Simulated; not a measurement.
# CH6Ge (singlet): correlated methods under varied settings at a displaced geometry (v1)

Aim: run CH6Ge (singlet) at one geometry under a spread of methods and options, and see what each costs and gives.

Program: an electronic-structure code, Gaussian basis. Level of theory: the settings change from run to run. These are calculated values, not measurements.

9 further runs of the same task are left out: 5 that didn't finish, 4 set aside as unsound or not needed. Runs told in other sessions of the task aren't counted.

**1. The geometry**

The geometry is a PBE0/def2-TZVP stationary point (not a proven minimum) with its atoms shifted at random (size 0.040 Å). No spin-orbit coupling is included. The filled d shell of Ge may be among the frozen orbitals whatever the setting's name suggests.

8 atoms, charge 0, spin multiplicity 1.

Atoms are counted from 1 here; the program's logs count them from 0.

Bond lengths: Ge1–C2 1.953 Å, Ge1–H3 1.565 Å, Ge1–H4 1.550 Å, Ge1–H5 1.638 Å, C2–H6 1.080 Å, C2–H7 1.110 Å, C2–H8 1.107 Å. Angles: C2–Ge1–H3 108.7°, C2–Ge1–H4 112.5°, C2–Ge1–H5 112.3°, H3–Ge1–H4 111.2°, H3–Ge1–H5 105.7°, H4–Ge1–H5 106.2°, Ge1–C2–H6 109.1°, Ge1–C2–H7 110.1°, Ge1–C2–H8 112.8°, H6–C2–H7 113.4°, H6–C2–H8 106.8°, H7–C2–H8 104.6°.

**2. NEVPT2(4,2)/STO-3G**

Input file in.yaml:

```yaml
crystal:
  periodic: [false, false, false]
  atoms:
    - {symbol: Ge, position_ang: [-0.317471, 0.000407, 0.004207]}
    - {symbol: C, position_ang: [1.634996, -0.007115, -0.007757]}
    - {symbol: H, position_ang: [-0.814370, 1.483666, -0.043271]}
    - {symbol: H, position_ang: [-0.907060, -0.748094, 1.226657]}
    - {symbol: H, position_ang: [-0.950528, -0.721416, -1.323278]}
    - {symbol: H, position_ang: [1.984155, -1.028681, -0.039330]}
    - {symbol: H, position_ang: [2.023526, 0.565403, 0.860489]}
    - {symbol: H, position_ang: [2.060951, 0.504540, -0.892025]}
basis:
  gaussian: {orbitals: STO-3G}
correlation: {method: sc_nevpt2, electrons: outside_noble_gas, active_space: {window: {electrons: 4, orbitals: 2}}}
```

Run with:

```bash
dft run in.yaml --threads 1 --pin off --events-out ev --progress --plain --max-ram 2393MiB
```

The program printed:

```text
Functional definition: HF
  name "HF"
  cite "Fock, Z. Phys. 61, 126 (1930) doi:10.1007/BF01340294"
  parent pbe
  exchange = exact_x
  correlation = 0
327 factors; integrals over basis functions are off by at most 3.1e-5 eV
mean field evaluation 1: about -56943.5005 eV, gradient 8.2e0 eV
mean field evaluation 2: about -56943.5338 eV, gradient 8.1e0 eV
mean field evaluation 4: about -56943.8801 eV, gradient 4.3e-1 eV
mean field evaluation 8: about -56943.8802 eV, gradient 4.5e-7 eV
mean field -56943.88017758 eV, -2092.6489985779 hartree, gradient 6.3e-6 eV, S^2 0.000000; 0 other end points of the search recorded, 0 dependent functions left out
reference -56943.88017758 eV, -2092.6489985779 hartree; 22, 22 occupied and 7, 7 virtual orbitals, 327 factors
state -56943.88017758 eV, -2092.6489985779 hartree
state -56943.88017758 eV, -2092.6489985779 hartree; corrected -56946.39591816 eV, -2092.7414503387 hartree
WARN: 2 active orbitals are nearly empty or full. The corrections depend on them more than the energy does, and are more stable in an active space without them
Total energy: -56946.39591816 eV, -2092.7414503387 hartree
```

Run time: 0.45 s. Hardware: 1 thread of AMD EPYC 7B13, shared host.

From the report: 1 determinant; active occupations 2.00, 2.00. The report marks this result as in doubt.

**3. BCCD on RHF/def2-SVP**

Changes to in.yaml since step 2:

```diff
@@ -12,3 +12,5 @@
 basis:
-  gaussian: {orbitals: STO-3G}
-correlation: {method: sc_nevpt2, electrons: outside_noble_gas, active_space: {window: {electrons: 4, orbitals: 2}}}
+  gaussian: {orbitals: def2-SVP}
+magnetization: {spin_polarized: false}
+correlation: {method: bccd, electrons: outside_noble_gas}
+scf: {lower_state_search: off}
```

Launched as before.

The program printed, cut to the lines that bear on the results:

```text
Functional definition: HF
  name "HF"
  cite "Fock, Z. Phys. 61, 126 (1930) doi:10.1007/BF01340294"
  parent pbe
[...]
771 factors; integrals over basis functions are off by at most 1.3e-3 eV
[...]
mean field -57590.81098412 eV, -2116.4232672126 hartree, gradient 1.1e-6 eV, S^2 0.000000; 0 other end points of the search recorded, 0 dependent functions left out
15 core orbitals not correlated: weight in the atoms' cores, before any rotation towards them, 0.999 or more for the frozen orbitals, at most 0.000 for the correlated occupied ones
reference -57590.81098412 eV, -2116.4232672126 hartree; 7, 7 occupied and 54, 54 virtual orbitals, 771 factors
second order -6.95961765 eV of doubles, -0.00000000 eV of singles
cycle   1  -7.77285903 eV  change   -8.1e-1 eV  update   6.4e-2
[...]
cycle   8  -8.07465798 eV  change   -4.8e-6 eV  update   9.1e-6
Total energy: -57598.88564210 eV, -2116.7200054202 hartree
Checks for a lower state left out: stability, starts, cluster_reference, orbital_swaps, neighbouring_geometries, increment
```

Wall time 1.6 s (1 thread of AMD EPYC 7B13, shared host).

From the report: correlation -8.0747 eV; largest double amplitude 0.03.

**4. MP2 on RHF/def2-SVP**

Changes to in.yaml since step 3:

```diff
@@ -14,3 +14,3 @@
 magnetization: {spin_polarized: false}
-correlation: {method: bccd, electrons: outside_noble_gas}
-scf: {lower_state_search: off}
+hamiltonian: {pseudopotentials: {relativity: scalar}}
+correlation: {method: mp2, electrons: outside_noble_gas}
```

Launched as before.

The program printed:

```text
Functional definition: HF
  name "HF"
  cite "Fock, Z. Phys. 61, 126 (1930) doi:10.1007/BF01340294"
  parent pbe
  exchange = exact_x
  correlation = 0
769 factors; integrals over basis functions are off by at most 1.3e-3 eV
mean field evaluation 1: about -58056.0253 eV, gradient 2.0e1 eV
mean field evaluation 2: about -58056.0481 eV, gradient 2.0e1 eV
mean field evaluation 4: about -58057.3057 eV, gradient 2.1e0 eV
mean field evaluation 8: about -58057.3220 eV, gradient 4.4e-5 eV
mean field -58057.32204352 eV, -2133.5672324331 hartree, gradient 1.7e-6 eV, S^2 0.000000; 0 other end points of the search recorded, 0 dependent functions left out
15 core orbitals not correlated: weight in the atoms' cores, before any rotation towards them, 0.999 or more for the frozen orbitals, at most 0.000 for the correlated occupied ones
reference -58057.32204352 eV, -2133.5672324331 hartree; 7, 7 occupied and 54, 54 virtual orbitals, 769 factors
second order -6.97435023 eV of doubles, -0.00000000 eV of singles
Total energy: -58064.29639375 eV, -2133.8235350768 hartree
Relativity: scalar
```

It took 0.76 s on 1 thread of AMD EPYC 7B13, shared host.

**5. CCSD/def2-mTZVP**

Changes to in.yaml since step 4:

```diff
@@ -12,5 +12,6 @@
 basis:
-  gaussian: {orbitals: def2-SVP}
+  gaussian: {orbitals: def2-mTZVP}
 magnetization: {spin_polarized: false}
-hamiltonian: {pseudopotentials: {relativity: scalar}}
-correlation: {method: mp2, electrons: outside_noble_gas}
+hamiltonian: {xc: {name: PBE0}}
+correlation: {method: ccsd, electrons: outside_noble_gas}
+scf: {lower_state_search: off}
```

Same command.

The program printed, cut to the lines that bear on the results:

```text
Functional definition: PBE0
  name "PBE0"
  cite "Adamo & Barone, J. Chem. Phys. 110, 6158 (1999) doi:10.1063/1.478522"
  cite "Perdew, Burke & Ernzerhof, Phys. Rev. Lett. 77, 3865 (1996) doi:10.1103/PhysRevLett.77.3865"
  parent pbe
[...]
733 factors; integrals over basis functions are off by at most 1.1e-3 eV
[...]
mean field -57644.39035317 eV, -2118.3922727078 hartree, gradient 5.7e-6 eV, S^2 0.000000; 0 other end points of the search recorded, 0 dependent functions left out
15 core orbitals not correlated: weight in the atoms' cores, before any rotation towards them, 0.999 or more for the frozen orbitals, at most 0.000 for the correlated occupied ones
reference -57598.28005366 eV, -2116.6977504554 hartree; 7, 7 occupied and 51, 51 virtual orbitals, 733 factors
second order -6.41376463 eV of doubles, -0.24270428 eV of singles
cycle   1  -7.11568469 eV  change   -4.7e-1 eV  update   6.7e-2
[...]
cycle   8  -7.42581627 eV  change   -6.4e-6 eV  update   9.8e-6
Total energy: -57605.70586992 eV, -2116.9706441698 hartree
Checks for a lower state left out: stability, starts, cluster_reference, orbital_swaps, neighbouring_geometries, increment
```

Wall time 1.6 s (1 thread of AMD EPYC 7B13, shared host).

From the report: correlation -7.4258 eV; T1 0.010; largest double amplitude 0.03. The orbitals are Kohn-Sham ones, so correlation energy and T1 don't compare with those on Hartree-Fock orbitals.

**6. CCSD(T)/6-31G***

Changes to in.yaml since step 5:

```diff
@@ -12,6 +12,6 @@
 basis:
-  gaussian: {orbitals: def2-mTZVP}
+  gaussian: {orbitals: "6-31G*"}
 magnetization: {spin_polarized: false}
-hamiltonian: {xc: {name: PBE0}}
-correlation: {method: ccsd, electrons: outside_noble_gas}
-scf: {lower_state_search: off}
+hamiltonian: {xc: {name: PBE}}
+correlation: {method: ccsd_t, electrons: valence}
+scf: {lower_state_search: full}
```

Launched as before.

The program printed, cut to the lines that bear on the results:

```text
Functional definition: PBE
  name "PBE"
  cite "Perdew, Burke & Ernzerhof, Phys. Rev. Lett. 77, 3865 (1996) doi:10.1103/PhysRevLett.77.3865"
  parent pbe
[...]
644 factors; integrals over basis functions are off by at most 6.0e-4 eV
[...]
mean field -57634.65614762 eV, -2118.0345472519 hartree, gradient 3.4e-6 eV, S^2 0.000000; 0 other end points of the search recorded, 0 dependent functions left out
10 core orbitals not correlated: weight in the atoms' cores, before any rotation towards them, 1.000 or more for the frozen orbitals, at most 0.000 for the correlated occupied ones
reference -57589.80844519 eV, -2116.3864245866 hartree; 12, 12 occupied and 40, 40 virtual orbitals, 644 factors
second order -11.25206894 eV of doubles, -0.63851110 eV of singles
cycle   1  -11.40486268 eV  change    4.7e-1 eV  update   8.2e-2
[...]
cycle   8  -11.90492367 eV  change   -1.3e-5 eV  update   1.2e-5
perturbative correction -0.29730608 eV, -0.0109257969 hartree
Total energy: -57602.01067494 eV, -2116.8348482589 hartree
```

It took 2.4 s on 1 thread of AMD EPYC 7B13, shared host.

From the report: correlation -12.2022 eV; T1 0.014; largest double amplitude 0.03. The orbitals are Kohn-Sham ones, so correlation energy and T1 don't compare with those on Hartree-Fock orbitals.

**7. The runs in one table**

 † marks a result that the program doubts.

```csv
level,correlated,functions,energy (eV),time
"NEVPT2(4,2)/STO-3G †",outside noble gas,29,-56946.3959,0.45 s
BCCD on RHF/def2-SVP,outside noble gas,76,-57598.8856,1.6 s
MP2 on RHF/def2-SVP (relativity set),outside noble gas,76,-58064.2964,0.76 s
CCSD/def2-mTZVP (on PBE0 orbitals),outside noble gas,73,-57605.7059,1.6 s
CCSD(T)/6-31G* (on PBE orbitals),valence,62,-57602.0107,2.4 s
```

**8. Summary of results**

```
quantity                                    value
    runs                                        5
quickest             NEVPT2(4,2)/STO-3G †, 0.45 s
 slowest  CCSD(T)/6-31G* (on PBE orbitals), 2.4 s
```

In words: Total energies in different bases, with other cores or another treatment of relativity can't be set against each other. «valence» and «outside noble gas» are the program's key words; the logs give how many orbitals each freezes, and for Ga to Kr the 3d shell needn't follow the word's plain sense. CCSD(T)/6-31G* (on PBE orbitals) took 5 times as long as NEVPT2(4,2)/STO-3G †; the jobs differ in more than the method.
